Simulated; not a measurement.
# LiNbO3: Sb on a Li site, part 2 of 4

Aim: put Sb on a Li site into a supercell of LiNbO3 (R-3 host), relax it, and see where its spin, its levels and any extra charge sit.

DFT PBE, scalar-relativistic, plane waves, PAW.

## 3. Relaxing the defect cell

Atoms within 3.2 Å of the site are nudged at random by about 0.03 Å, and the nearest get small starting moments, so that symmetry and spin can break.

Input file input.yaml:

```yaml
crystal:
  lattice:
    - [-5.212, -3.00915, 4.785333]
    - [5.212, -3.00915, 4.785333]
    - [0.0, 6.018299, 4.785333]
  atoms:
    - { symbol: Sb, position: [0.3697190969, 0.3753007455, 0.3868824632], spin: 0.5 }
    - { symbol: Li, position: [0.879, 0.879, 0.379] }
    - { symbol: Li, position: [0.879, 0.379, 0.879] }
    - { symbol: Li, position: [0.379, 0.879, 0.879] }
    - { symbol: Li, position: [0.621, 0.121, 0.121] }
    - { symbol: Li, position: [0.121, 0.621, 0.121] }
    - { symbol: Li, position: [0.121, 0.121, 0.621] }
    - { symbol: Li, position: [0.621, 0.621, 0.621] }
    - { symbol: Nb, position: [0.1457, 0.1457, 0.1457] }
    - { symbol: Nb, position: [0.6457, 0.6457, 0.1457] }
    - { symbol: Nb, position: [0.6457, 0.1457, 0.6457] }
    - { symbol: Nb, position: [0.1457, 0.6457, 0.6457] }
    - { symbol: Nb, position: [0.8543, 0.3543, 0.3543] }
    - { symbol: Nb, position: [0.3543, 0.8543, 0.3543] }
    - { symbol: Nb, position: [0.3543, 0.3543, 0.8543] }
    - { symbol: Nb, position: [0.8543, 0.8543, 0.8543] }
    - { symbol: O, position: [0.0792762256, 0.387253364, 0.2504791226] }
    - { symbol: O, position: [0.584, 0.8855, 0.2445] }
    - { symbol: O, position: [0.584, 0.3855, 0.7445] }
    - { symbol: O, position: [0.084, 0.8855, 0.7445] }
    - { symbol: O, position: [0.2509534259, 0.0860548384, 0.3844728201] }
    - { symbol: O, position: [0.7445, 0.584, 0.3855] }
    - { symbol: O, position: [0.7445, 0.084, 0.8855] }
    - { symbol: O, position: [0.2445, 0.584, 0.8855] }
    - { symbol: O, position: [0.3839414172, 0.2464009563, 0.0804432918] }
    - { symbol: O, position: [0.8855, 0.7445, 0.084] }
    - { symbol: O, position: [0.8855, 0.2445, 0.584] }
    - { symbol: O, position: [0.3855, 0.7445, 0.584] }
    - { symbol: O, position: [0.916, 0.1145, 0.2555] }
    - { symbol: O, position: [0.419202017, 0.6125569988, 0.2523327926], spin: 0.5 }
    - { symbol: O, position: [0.416, 0.1145, 0.7555] }
    - { symbol: O, position: [0.916, 0.6145, 0.7555] }
    - { symbol: O, position: [0.7555, 0.416, 0.1145] }
    - { symbol: O, position: [0.2555, 0.916, 0.1145] }
    - { symbol: O, position: [0.2540001346, 0.4158623512, 0.6216184836], spin: 0.5 }
    - { symbol: O, position: [0.7555, 0.916, 0.6145] }
    - { symbol: O, position: [0.6208195687, 0.2600081527, 0.414390259], spin: 0.5 }
    - { symbol: O, position: [0.1145, 0.7555, 0.416] }
    - { symbol: O, position: [0.1145, 0.2555, 0.916] }
    - { symbol: O, position: [0.6145, 0.7555, 0.916] }
magnetization:
  spin_polarized: true
basis:
  ecutwfc: 420
  fft_grid_basis: typed
kpoints:
  mp_grid: { grid: [3, 3, 3] }
hamiltonian:
  xc: pbe
  pseudopotentials: { kind: paw }
scf:
  occupations: { method: gaussian, width: 0.05 }
output:
  forces: true
  stress: false
  eigenvalues: false
  bader: false
  write_density: false
  volumetric_format: npy
  populations: true
relax:
  adjacent_minimum: "off"
  max_steps: 30
  f_tol: 0.05
```

On the command line:

```sh
dft run input.yaml --threads 4 --pin off --max-ram 10240MiB --backend cpu --events-out ev --progress --plain --runs-dir out
```

The log of the run:

```text
settings of this run that can trade accuracy for cost: output.eigenvalues: false. Do not mix this run's numbers with those of runs without the same settings; the input reference describes each key
Warning: RAYON_NUM_THREADS=4 ignored (pool sized by the plan → 4); use --threads N
Engine: dft, x86_64-unknown-linux-gnu
Pseudopotentials: kind: paw
Pseudopotential: Sb, paw, valence charge 15, recommended cutoff 420 eV (normal), Sb.paw
Pseudopotential: Li, paw, valence charge 3, recommended cutoff 420 eV (normal), Li.paw
Pseudopotential: Nb, paw, valence charge 13, recommended cutoff 420 eV (normal), Nb.paw
Pseudopotential: O, paw, valence charge 6, recommended cutoff 420 eV (normal), O.paw
Functional definition: PBE
  parameter kappa = 0.804
  parameter beta = 0.06672455060314922
  exchange = pbe_x(kappa = kappa, mu = beta*pi^2/3)
  correlation = pbe_c(beta = beta)
Crystal: 40 atoms, lattice volume = 450.310 Å³
Basis set: ecut = 420 eV, 8769 PW (Γ), exchange–correlation on 108×108×108 points (8 copies of the dense FFT grid, shifted against one another)
Bands: 183, of which v1, the nominal top of the filled ones, is band 142 counted from 1 (141 counted from 0)
Symmetry: 1 space group operations
Space group: P1 (ITA 1), of the structure as read, at distance tolerance 7.7e-5 Å
Magnetic group: BNS 1.1 (UNI 1), of the structure as read, at distance tolerance 7.7e-5 Å
k-points: 14 of 27 (time reversal used)
Non-local potential: Sb, projectors of the file, l = 0: 2, l = 1: 2, l = 2: 2, l = 3: 2
Non-local potential: Li, projectors of the file, l = 0: 3, l = 1: 2, l = 2: 1
Non-local potential: Nb, projectors of the file, l = 0: 3, l = 1: 2, l = 2: 2, l = 3: 1
Non-local potential: O, projectors of the file, l = 0: 2, l = 1: 2, l = 2: 1
PAW form: soft (Blöchl's): semilocal exchange-correlation on the pseudo side does not see the compensation charge
PAW one-centre angular grid: Sb, 590 points (default); XC on 64 Gauss nodes
PAW one-centre angular grid: Li, 110 points (default); XC on 64 Gauss nodes
PAW one-centre angular grid: Nb, 590 points (default); XC on 64 Gauss nodes
PAW one-centre angular grid: O, 110 points (default); XC on 64 Gauss nodes
Initial density: superposition of atomic densities (chi_scale 0.1, normalization cell, long waves kept (reshape's long-wave potential 0.15 eV rms))
Starting moments: Σ|m| = 2 μB on 4 of 40 sites
Initial wavefunctions: pseudopotential atomic-orbital guess
Functional: x = pbe(κ = 0.804, μ = 0.2195149727645171), c = pbe(β = 0.06672455060314922)
SCF iter   1: F=—  HF=-57986.800682 eV  |F-HF|=—  |Δ(HF+E_count)|=         —  Δρ=4.34e-2 (↑4.34e-2 ↓4.22e-2)  dr2=3.39e1  dr2_m=4.20e-1  M=0.528 μB ∫|m|=0.619 μB  β_m=0.30  ethr=3.10e-3  ⟨swp⟩=6.0  Hψ=19305  notcnv=0  defer=11
Mixer restart at iter 1: flushing history
preconditioner: auto → Kerker (q_TF=auto, 2.527 Å⁻¹)  [metal: Δε(μ)=0.003 eV  Ē_g=12.376 eV  σ=0.050 eV  W_gap=0.04  n_scr=110 (ndim 8)  ℏωp=24.5 eV  f_vac=0.000  D(μ)=17.74/eV (n_scr^D=154)]
spin=Collinear: Kerker preconditioning applied to the charge; magnetization (m = ρ↑ − ρ↓) channel mixes plain (no charge-response kernel on spin).
SCF iter   2: F=—  HF=-57983.904196 eV  |F-HF|=—  |Δ(HF+E_count)|=    2.90e0  Δρ=2.55e-2 (↑2.48e-2 ↓2.55e-2)  dr2=1.02e1  dr2_m=2.49e-1  M=0.501 μB ∫|m|=0.568 μB  β_m=0.45  ethr=3.10e-3  ⟨swp⟩=2.0  Hψ=7600  notcnv=0  defer=863
SCF iter   3: F=—  HF=-57986.421297 eV  |F-HF|=—  |Δ(HF+E_count)|=    2.52e0  Δρ=1.37e-2 (↑1.16e-2 ↓1.37e-2)  dr2=2.10e0  dr2_m=5.95e-2  M=0.483 μB ∫|m|=0.515 μB  β_m=0.72  ethr=3.10e-3  ⟨swp⟩=2.9  Hψ=8007  notcnv=0  defer=857
SCF iter   4: F=—  HF=-57987.688374 eV  |F-HF|=—  |Δ(HF+E_count)|=    1.27e0  Δρ=3.46e-3 (↑3.46e-3 ↓3.43e-3)  dr2=2.10e-1  dr2_m=9.67e-4  M=0.594 μB ∫|m|=0.608 μB  β_m=0.78  ethr=7.41e-4  ⟨swp⟩=2.1  Hψ=8806  notcnv=0  defer=861
SCF iter   5: F=—  HF=-57987.762155 eV  |F-HF|=—  |Δ(HF+E_count)|=         —  Δρ=1.64e-3 (↑1.64e-3 ↓1.49e-3)  dr2=8.78e-2  dr2_m=1.13e-3  M=0.734 μB ∫|m|=0.751 μB  β_m=0.78  ethr=7.41e-5  ⟨swp⟩=2.0  Hψ=8295  notcnv=0  defer=861
Mixer restart at iter 5: flushing history
SCF iter   6: F=—  HF=-57987.777704 eV  |F-HF|=—  |Δ(HF+E_count)|=   1.55e-2  Δρ=1.33e-3 (↑1.33e-3 ↓1.29e-3)  dr2=5.90e-2  dr2_m=1.35e-3  M=0.894 μB ∫|m|=0.914 μB  β_m=0.81  ethr=3.09e-5  ⟨swp⟩=3.0  Hψ=8081  notcnv=0  defer=861
SCF iter   7: F=—  HF=-57987.782072 eV  |F-HF|=—  |Δ(HF+E_count)|=   4.37e-3  Δρ=1.22e-3 (↑1.22e-3 ↓9.61e-4)  dr2=3.70e-2  dr2_m=1.46e-3  M=1.018 μB ∫|m|=1.044 μB  β_m=0.51  ethr=2.08e-5  ⟨swp⟩=2.6  Hψ=7660  notcnv=0  defer=861
SCF iter   8: F=—  HF=-57987.784786 eV  |F-HF|=—  |Δ(HF+E_count)|=   2.71e-3  Δρ=7.16e-4 (↑7.16e-4 ↓7.14e-4)  dr2=5.87e-3  dr2_m=1.65e-3  M=1.279 μB ∫|m|=1.314 μB  β_m=0.92  ethr=1.30e-5  ⟨swp⟩=1.8  Hψ=5155  notcnv=0  defer=861
SCF iter   9: F=—  HF=-57987.790804 eV  |F-HF|=—  |Δ(HF+E_count)|=   6.02e-3  Δρ=6.58e-4 (↑6.58e-4 ↓5.23e-4)  dr2=3.01e-3  dr2_m=9.67e-4  M=1.628 μB ∫|m|=1.686 μB  β_m=0.96  ethr=2.07e-6  ⟨swp⟩=2.0  Hψ=9089  notcnv=0  defer=861
SCF iter  10: F=—  HF=-57987.793726 eV  |F-HF|=—  |Δ(HF+E_count)|=   2.92e-3  Δρ=2.98e-4 (↑2.98e-4 ↓2.91e-4)  dr2=1.05e-3  dr2_m=1.39e-4  M=1.833 μB ∫|m|=1.915 μB  β_m=0.98  ethr=1.06e-6  ⟨swp⟩=2.0  Hψ=9066  notcnv=0  defer=861
SCF iter  11: F=—  HF=-57987.794003 eV  |F-HF|=—  |Δ(HF+E_count)|=   2.77e-4  Δρ=1.99e-4 (↑1.99e-4 ↓1.81e-4)  dr2=6.00e-4  dr2_m=3.84e-5  M=1.861 μB ∫|m|=1.951 μB  β_m=0.93  ethr=3.71e-7  ⟨swp⟩=2.0  Hψ=8069  notcnv=0  defer=861
SCF iter  12: F=—  HF=-57987.793979 eV  |F-HF|=—  |Δ(HF+E_count)|=   2.43e-5  Δρ=8.21e-5 (↑8.21e-5 ↓7.68e-5)  dr2=1.22e-4  dr2_m=1.17e-5  M=1.871 μB ∫|m|=1.965 μB  β_m=0.95  ethr=2.11e-7  ⟨swp⟩=2.0  Hψ=6794  notcnv=0  defer=861
SCF iter  13: F=—  HF=-57987.794002 eV  |F-HF|=—  |Δ(HF+E_count)|=   2.32e-5  Δρ=5.10e-5 (↑5.10e-5 ↓4.84e-5)  dr2=5.54e-5  dr2_m=1.14e-6  M=1.881 μB ∫|m|=1.979 μB  β_m=0.86  ethr=4.29e-8  ⟨swp⟩=2.0  Hψ=8005  notcnv=0  defer=861
SCF iter  14: F=—  HF=-57987.793998 eV  |F-HF|=—  |Δ(HF+E_count)|=   3.41e-6  Δρ=2.17e-5 (↑2.17e-5 ↓1.86e-5)  dr2=1.63e-5  dr2_m=2.03e-7  M=1.884 μB ∫|m|=1.983 μB  β_m=0.93  ethr=1.95e-8  ⟨swp⟩=2.0  Hψ=14001  notcnv=0
SCF iter  15: F=—  HF=-57987.793998 eV  |F-HF|=—  |Δ(HF+E_count)|=   7.28e-7  Δρ=1.56e-5 (↑1.56e-5 ↓1.32e-5)  dr2=6.09e-6  dr2_m=2.22e-7  M=1.883 μB ∫|m|=1.982 μB  β_m=0.89  ethr=5.73e-9  ⟨swp⟩=3.0  Hψ=11281  notcnv=0
SCF iter  16: F=-57987.793996 eV  HF=-57987.793997 eV  |F-HF|=1.02e-6  |Δ(HF+E_count)|=   6.48e-7  Δρ=6.97e-6 (↑6.29e-6 ↓6.97e-6)  dr2=1.65e-6  dr2_m=7.76e-8  M=1.885 μB ∫|m|=1.984 μB  ethr=2.15e-9  ⟨swp⟩=2.5  Hψ=9231  notcnv=0
SCF 1 converged in 16 iterations: F = -57987.793996 eV  dr2 = 1.65e-6
relax step   1: F+E_penalty+E_count = -57987.79399603 eV  Δ(F+E_penalty+E_count) = +0.000e0 eV  max|allowed force component| = 3.214e0 eV/Å  Δτ_max = 0.0000 Å  (16 SCF iters, dr2 threshold 6.25e-5 eV, accepted)
[... from here on, the SCF cycles and remarks between the steps are left out, and one step in 2 is shown ...]
relax step   2: F+E_penalty+E_count = -57990.18883885 eV  Δ(F+E_penalty+E_count) = -2.395e0 eV  max|allowed force component| = 1.729e0 eV/Å  Δτ_max = 0.1903 Å  (10 SCF iters, dr2 threshold 1.00e-4 eV, accepted)
relax step   4: F+E_penalty+E_count = -57990.73444799 eV  Δ(F+E_penalty+E_count) = -2.063e-1 eV  max|allowed force component| = 6.786e-1 eV/Å  Δτ_max = 0.1502 Å  (8 SCF iters, dr2 threshold 1.00e-4 eV, accepted)
relax step   6: F+E_penalty+E_count = -57991.06704144 eV  Δ(F+E_penalty+E_count) = -1.742e-1 eV  max|allowed force component| = 1.478e0 eV/Å  Δτ_max = 0.1289 Å  (14 SCF iters, dr2 threshold 9.18e-5 eV, accepted)
relax step   8: F+E_penalty+E_count = -57991.37793590 eV  Δ(F+E_penalty+E_count) = -3.109e-1 eV  max|allowed force component| = 6.123e-1 eV/Å  Δτ_max = 0.0834 Å  (11 SCF iters, accepted)
relax step  10: F+E_penalty+E_count = -57991.51163947 eV  Δ(F+E_penalty+E_count) = -1.148e-1 eV  max|allowed force component| = 2.565e-1 eV/Å  Δτ_max = 0.0437 Å  (5 SCF iters, dr2 threshold 1.00e-4 eV, accepted)
relax step  12: F+E_penalty+E_count = -57991.53712497 eV  Δ(F+E_penalty+E_count) = -1.136e-2 eV  max|allowed force component| = 9.170e-2 eV/Å  Δτ_max = 0.0304 Å  (9 SCF iters, accepted)
relax step  14: F+E_penalty+E_count = -57991.54110442 eV  Δ(F+E_penalty+E_count) = -1.669e-3 eV  max|allowed force component| = 2.817e-2 eV/Å  Δτ_max = 0.0085 Å  (8 SCF iters, accepted)
SCF converged after 8 iterations
Magnetization: 0.0000 μB (142.0000 up, 142.0000 down)
Absolute magnetization: 0.0000 μB (∫|ρ↑−ρ↓|, with the PAW one-centre terms)
Spin contamination: 0.0000 ħ² per cell (⟨S²⟩ above its minimum at these occupations)
Per-site moments (μB) at R_I (Å): [(2.2596844707402686e-8, 0.8785428286616541), (1.533504340649637e-10, 0.8450494177980233), (6.046162892379269e-10, 0.791689720864362), (-1.479206484326896e-10, 0.8500968065735228), (-6.865158821640672e-10, 0.8152910982468388), (4.912848611502463e-10, 0.8299637514755438), (-5.847813452320703e-10, 0.797194423062199), (1.118278080525878e-10, 0.8446328460394725), (8.594513702136001e-9, 0.7663132535366628), (-6.468269382903457e-9, 0.7595038349536986), (-1.3419954578367868e-9, 0.777186338631697), (9.614438023670997e-10, 0.78304857662317), (2.624694233023147e-9, 0.7689646462555604), (1.7075145966881262e-9, 0.7613996573111007), (3.6306951903208122e-9, 0.7749942576722678), (-1.5141186852513478e-8, 0.8165133000241052), (1.2226981251768169e-8, 0.7983387127302292), (-1.1561204396876828e-8, 0.780940795793014), (9.121109872933959e-9, 0.7749942576722678), (-8.133825958425642e-9, 0.797194423062199), (-2.5462771985486892e-8, 0.813784081639579), (2.0506907667569855e-9, 0.7689646462555604), (-7.3309899881733154e-9, 0.781465420005181), (4.866797296234509e-9, 0.7755264813572569), (1.5314772579648282e-9, 0.7966958943470049), (1.3557368095766536e-8, 0.8165133000241052), (3.6769596297317907e-9, 0.7737625206301423), (1.9955669343961814e-9, 0.7613996573111007), (-3.963225156749847e-9, 0.7729051666795617), (1.1502823524663796e-7, 0.8142865867333531), (2.103634810944972e-8, 0.777186338631697), (1.2447472310093615e-9, 0.791689720864362), (1.5295768902925519e-9, 0.784436046522704), (-4.14408635175676e-9, 0.7672359292091723), (-5.151333205994183e-8, 0.8440083196468144), (-5.835571221029421e-10, 0.792084973599739), (-8.138599898619717e-8, 0.8434279088335939), (-1.828684722530405e-8, 0.78304857662317), (-8.050822495000066e-9, 0.7663132535366628), (-2.946071109725839e-9, 0.7595038349536986)]
Free energy (F): -57991.541104 eV
Harris-Foulkes:  -57991.541104 eV  (|F-HF|=5.48e-9)
Internal energy: -57991.541104 eV  (E = F + TS)
E sigma→0 (E₀):  -57991.541104 eV
Fermi energy:    10.570274 eV
--- Per-component energies (eV) ---
  E_band       = -2190.085820
  E_kinetic    = 7739.509583
  E_local      = -19633.510371  (includes V_loc(G=0)·N_el)
  E_nonlocal   = 2204.189378
  E_hartree    = 6977.397926
  E_xc         = -3402.125349
  E_vxc        = -4172.467408  (∫ρ·V_xc dr)
  E_paw        = -33089.623484  (= ΣΔE_a)
  E_vpaw       = -2282.661963  (= ΣTr[D̂ρ^β])
  E_aug_tail   = 0.058954  (compensation charges beyond the density's cutoff)
  E_ewald      = -18787.437740
  E_smearing   = -0.000000  (= −TS)
  E_closure    = 0.000000  (closes the sum)
  Σ components = -57991.541104   (vs F -57991.541104, Δ=0.00e0)
--- Forces (eV/Å), atoms counted from 1 ---
  atom   1  Sb    -0.02816793     0.02001209    -0.00698485
  atom   2  Li    -0.00470426     0.00377144     0.00114551
  atom   3  Li     0.00575930     0.00427862    -0.00576094
  atom   4  Li     0.00211438    -0.00041739     0.00187818
  atom   5  Li     0.00066327     0.00083863    -0.00480195
  atom   6  Li     0.00416716     0.00128183    -0.00501740
  atom   7  Li     0.00613750    -0.00001534     0.00422655
  atom   8  Li     0.00219184     0.00333405    -0.00301311
  atom   9  Nb    -0.01744491     0.01803793    -0.01244451
  atom  10  Nb    -0.02643062    -0.00766531    -0.01400660
  atom  11  Nb    -0.01109463     0.01575954    -0.00277893
  atom  12  Nb     0.02209164    -0.01279041    -0.01507336
  atom  13  Nb     0.02515783    -0.01993223     0.00968587
  atom  14  Nb     0.02426271     0.00791563    -0.00778752
  atom  15  Nb    -0.02311320    -0.01308687    -0.00327086
  atom  16  Nb    -0.00278909     0.00055839     0.02518050
  atom  17  O     -0.00250726    -0.00202265    -0.00424195
  atom  18  O     -0.01208394    -0.00712288    -0.00240567
  atom  19  O      0.01472238     0.02014584     0.00450601
  atom  20  O      0.00106071     0.01086616    -0.00478255
  atom  21  O      0.02525722    -0.01198660     0.01247820
  atom  22  O     -0.01375657     0.00911255    -0.00427299
  atom  23  O     -0.02572703     0.00903791     0.00205873
  atom  24  O     -0.00899229    -0.00799191    -0.00046892
  atom  25  O      0.00766883    -0.01149884    -0.00112241
  atom  26  O      0.00614647    -0.02539323    -0.00666611
  atom  27  O     -0.00203808    -0.00214212    -0.00742147
  atom  28  O     -0.00091228    -0.00184901    -0.00797225
  atom  29  O     -0.00141526    -0.01221045     0.00845935
  atom  30  O      0.00548620    -0.01299433     0.01199784
  atom  31  O      0.01846597     0.00204082    -0.00195230
  atom  32  O     -0.00442008    -0.00754480     0.00532451
  atom  33  O      0.00314391     0.00144007     0.00848586
  atom  34  O      0.01005733    -0.00639353     0.00798812
  atom  35  O      0.00674707     0.01458827     0.00138233
  atom  36  O     -0.00560842     0.00681147     0.00062409
  atom  37  O      0.01489451    -0.00599556    -0.00710926
  atom  38  O     -0.00904788     0.02372907     0.01408816
  atom  39  O     -0.00889465    -0.00383304     0.00721765
  atom  40  O      0.00299850    -0.00065446     0.00265815
  max |Σ_I F_I| component: 4.63e-5 eV/Å
--- Relaxed structure (14 steps of the walk, 13 accepted, 0 SCFs on fresh bases) ---
  F+E_penalty+E_count = -57991.54110442 eV   max|allowed force component| = 2.817e-2 eV/Å
  atoms:
    - { symbol: Sb, position: [0.3541869011228418, 0.35293524013695105, 0.3678583595904112] }
    - { symbol: Li, position: [0.8569646776821129, 0.8571383854857149, 0.3618708204300102] }
    - { symbol: Li, position: [0.85662250055351, 0.35982445419624065, 0.8605466167353713] }
    - { symbol: Li, position: [0.3564661923243938, 0.8682870880252327, 0.855992025523922] }
    - { symbol: Li, position: [0.6692718165384626, 0.12317090309436834, 0.1295355855681732] }
    - { symbol: Li, position: [0.13832972377910854, 0.6669920436468808, 0.1303675059070462] }
    - { symbol: Li, position: [0.12344620704953066, 0.14561935287045066, 0.6700142845600245] }
    - { symbol: Li, position: [0.6452665045993856, 0.6330467118723401, 0.6460256745292751] }
    - { symbol: Nb, position: [0.1313499896443031, 0.1369176692989101, 0.13422383937842633] }
    - { symbol: Nb, position: [0.6564144075151033, 0.6563704512021147, 0.13118545046386998] }
    - { symbol: Nb, position: [0.6557032396844028, 0.13528722300205587, 0.6723389276852153] }
    - { symbol: Nb, position: [0.13490229357984262, 0.674307617242115, 0.6568036724696737] }
    - { symbol: Nb, position: [0.8467745930765753, 0.356320383848829, 0.36087369964128785] }
    - { symbol: Nb, position: [0.36415309515624367, 0.8533485474880947, 0.3561355372147572] }
    - { symbol: Nb, position: [0.35042416666793164, 0.3613070610681116, 0.8494118887747217] }
    - { symbol: Nb, position: [0.8708392830963209, 0.8291246451702292, 0.8296158439184023] }
    - { symbol: O, position: [0.08044804616615756, 0.38614046233183774, 0.25472476701609154] }
    - { symbol: O, position: [0.5913886721986001, 0.8953330447653377, 0.2558575165032418] }
    - { symbol: O, position: [0.5801284457642795, 0.3934056393359235, 0.756320374596942] }
    - { symbol: O, position: [0.109568626561455, 0.9068310753274826, 0.7669392873070316] }
    - { symbol: O, position: [0.2572986933057285, 0.09186010250281479, 0.3875425073751501] }
    - { symbol: O, position: [0.7561942870603089, 0.5845361654978034, 0.3940771369954101] }
    - { symbol: O, position: [0.761820862390209, 0.0871440844212561, 0.8866823538301627] }
    - { symbol: O, position: [0.25588538293900187, 0.5883695772084562, 0.8924031440704949] }
    - { symbol: O, position: [0.3806251648174197, 0.2525809450731916, 0.08146327397197886] }
    - { symbol: O, position: [0.891980391970004, 0.7523172296014335, 0.07950690529463411] }
    - { symbol: O, position: [0.8914484198290822, 0.25675533323967376, 0.585202596020947] }
    - { symbol: O, position: [0.4033921772393269, 0.7541459908295249, 0.5775652022996054] }
    - { symbol: O, position: [0.9070487611280886, 0.10647571863761252, 0.2412706792849191] }
    - { symbol: O, position: [0.41478678876010033, 0.6282010976214099, 0.23121797546908768] }
    - { symbol: O, position: [0.4179599069281561, 0.11075721338480754, 0.7428549675095988] }
    - { symbol: O, position: [0.9052708429972993, 0.5855557523045667, 0.7505690749577243] }
    - { symbol: O, position: [0.7296654490492394, 0.4154809955672818, 0.11613252797570972] }
    - { symbol: O, position: [0.23849353647527952, 0.913740375526884, 0.10910343924456711] }
    - { symbol: O, position: [0.23238818816142792, 0.40445276566166977, 0.619086485741114] }
    - { symbol: O, position: [0.7512290163629252, 0.9092333530529597, 0.6070602684408757] }
    - { symbol: O, position: [0.6141243097486747, 0.2344083844601141, 0.4230309350887249] }
    - { symbol: O, position: [0.11316239429111885, 0.7478381649879005, 0.41734016022120624] }
    - { symbol: O, position: [0.10015829812352528, 0.2440780398532186, 0.9124323944842169] }
    - { symbol: O, position: [0.6033296315625215, 0.7447981180581984, 0.9104355268099755] }
--- Löwdin populations: 40 sites ---
  site symbol       q [e]    m [muB]
     0     Sb     13.4581     0.0000
     1     Li      2.2656     0.0000
     2     Li      2.2692     0.0000
     3     Li      2.2684     0.0000
     4     Li      2.2722    -0.0000
     5     Li      2.2739     0.0000
     6     Li      2.2773    -0.0000
     7     Li      2.2744    -0.0000
     8     Nb     11.5094     0.0000
     9     Nb     11.5287    -0.0000
    10     Nb     11.5390    -0.0000
    11     Nb     11.7687    -0.0000
    12     Nb     11.5069    -0.0000
    13     Nb     11.5131     0.0000
    14     Nb     11.5148     0.0000
    15     Nb     11.7610    -0.0000
    16      O      6.6913     0.0000
    17      O      6.6870    -0.0000
    18      O      6.6755     0.0000
    19      O      6.7048    -0.0000
    20      O      6.7158    -0.0000
    21      O      6.6783     0.0000
    22      O      6.6974    -0.0000
    23      O      6.6664     0.0000
    24      O      6.6869    -0.0000
    25      O      6.6988     0.0000
    26      O      6.6645     0.0000
    27      O      6.6397     0.0000
    28      O      6.6969    -0.0000
    29      O      6.6760     0.0000
    30      O      6.6828     0.0000
    31      O      6.6893     0.0000
    32      O      6.6867    -0.0000
    33      O      6.6802    -0.0000
    34      O      6.7433    -0.0000
    35      O      6.6596     0.0000
    36      O      6.7233    -0.0000
    37      O      6.6894    -0.0000
    38      O      6.6742    -0.0000
    39      O      6.6394    -0.0000
  spilling = 0.005466 (of n_electrons = 284.000000)
settings of this run that can trade accuracy for cost: output.eigenvalues: false. Do not mix this run's numbers with those of runs without the same settings; the input reference describes each key
```

It took 12 min on 4 threads of Intel Xeon 6975P-C (Granite Rapids), shared host; peak memory 3 GiB.

| step | energy from step 1 (eV) | largest force component (eV/Å) |
| --- | --- | --- |
| 1 | 0.000 | 3.214 |
| 2 | -2.395 | 1.729 |
| 3 | -2.734 | 0.821 |
| 4 | -2.940 | 0.679 |
| 5 | -3.099 | 0.453 |
| 6 | -3.273 | 1.478 |
| 7 | -2.762 | 2.855 |
| 8 | -3.584 | 0.612 |
| 9 | -3.603 | 1.186 |
| 10 | -3.718 | 0.256 |
| 11 | -3.732 | 0.170 |
| 12 | -3.743 | 0.092 |
| 13 | -3.745 | 0.081 |
| 14 | -3.747 | 0.028 |

(Part 2 of 4 ends here.)
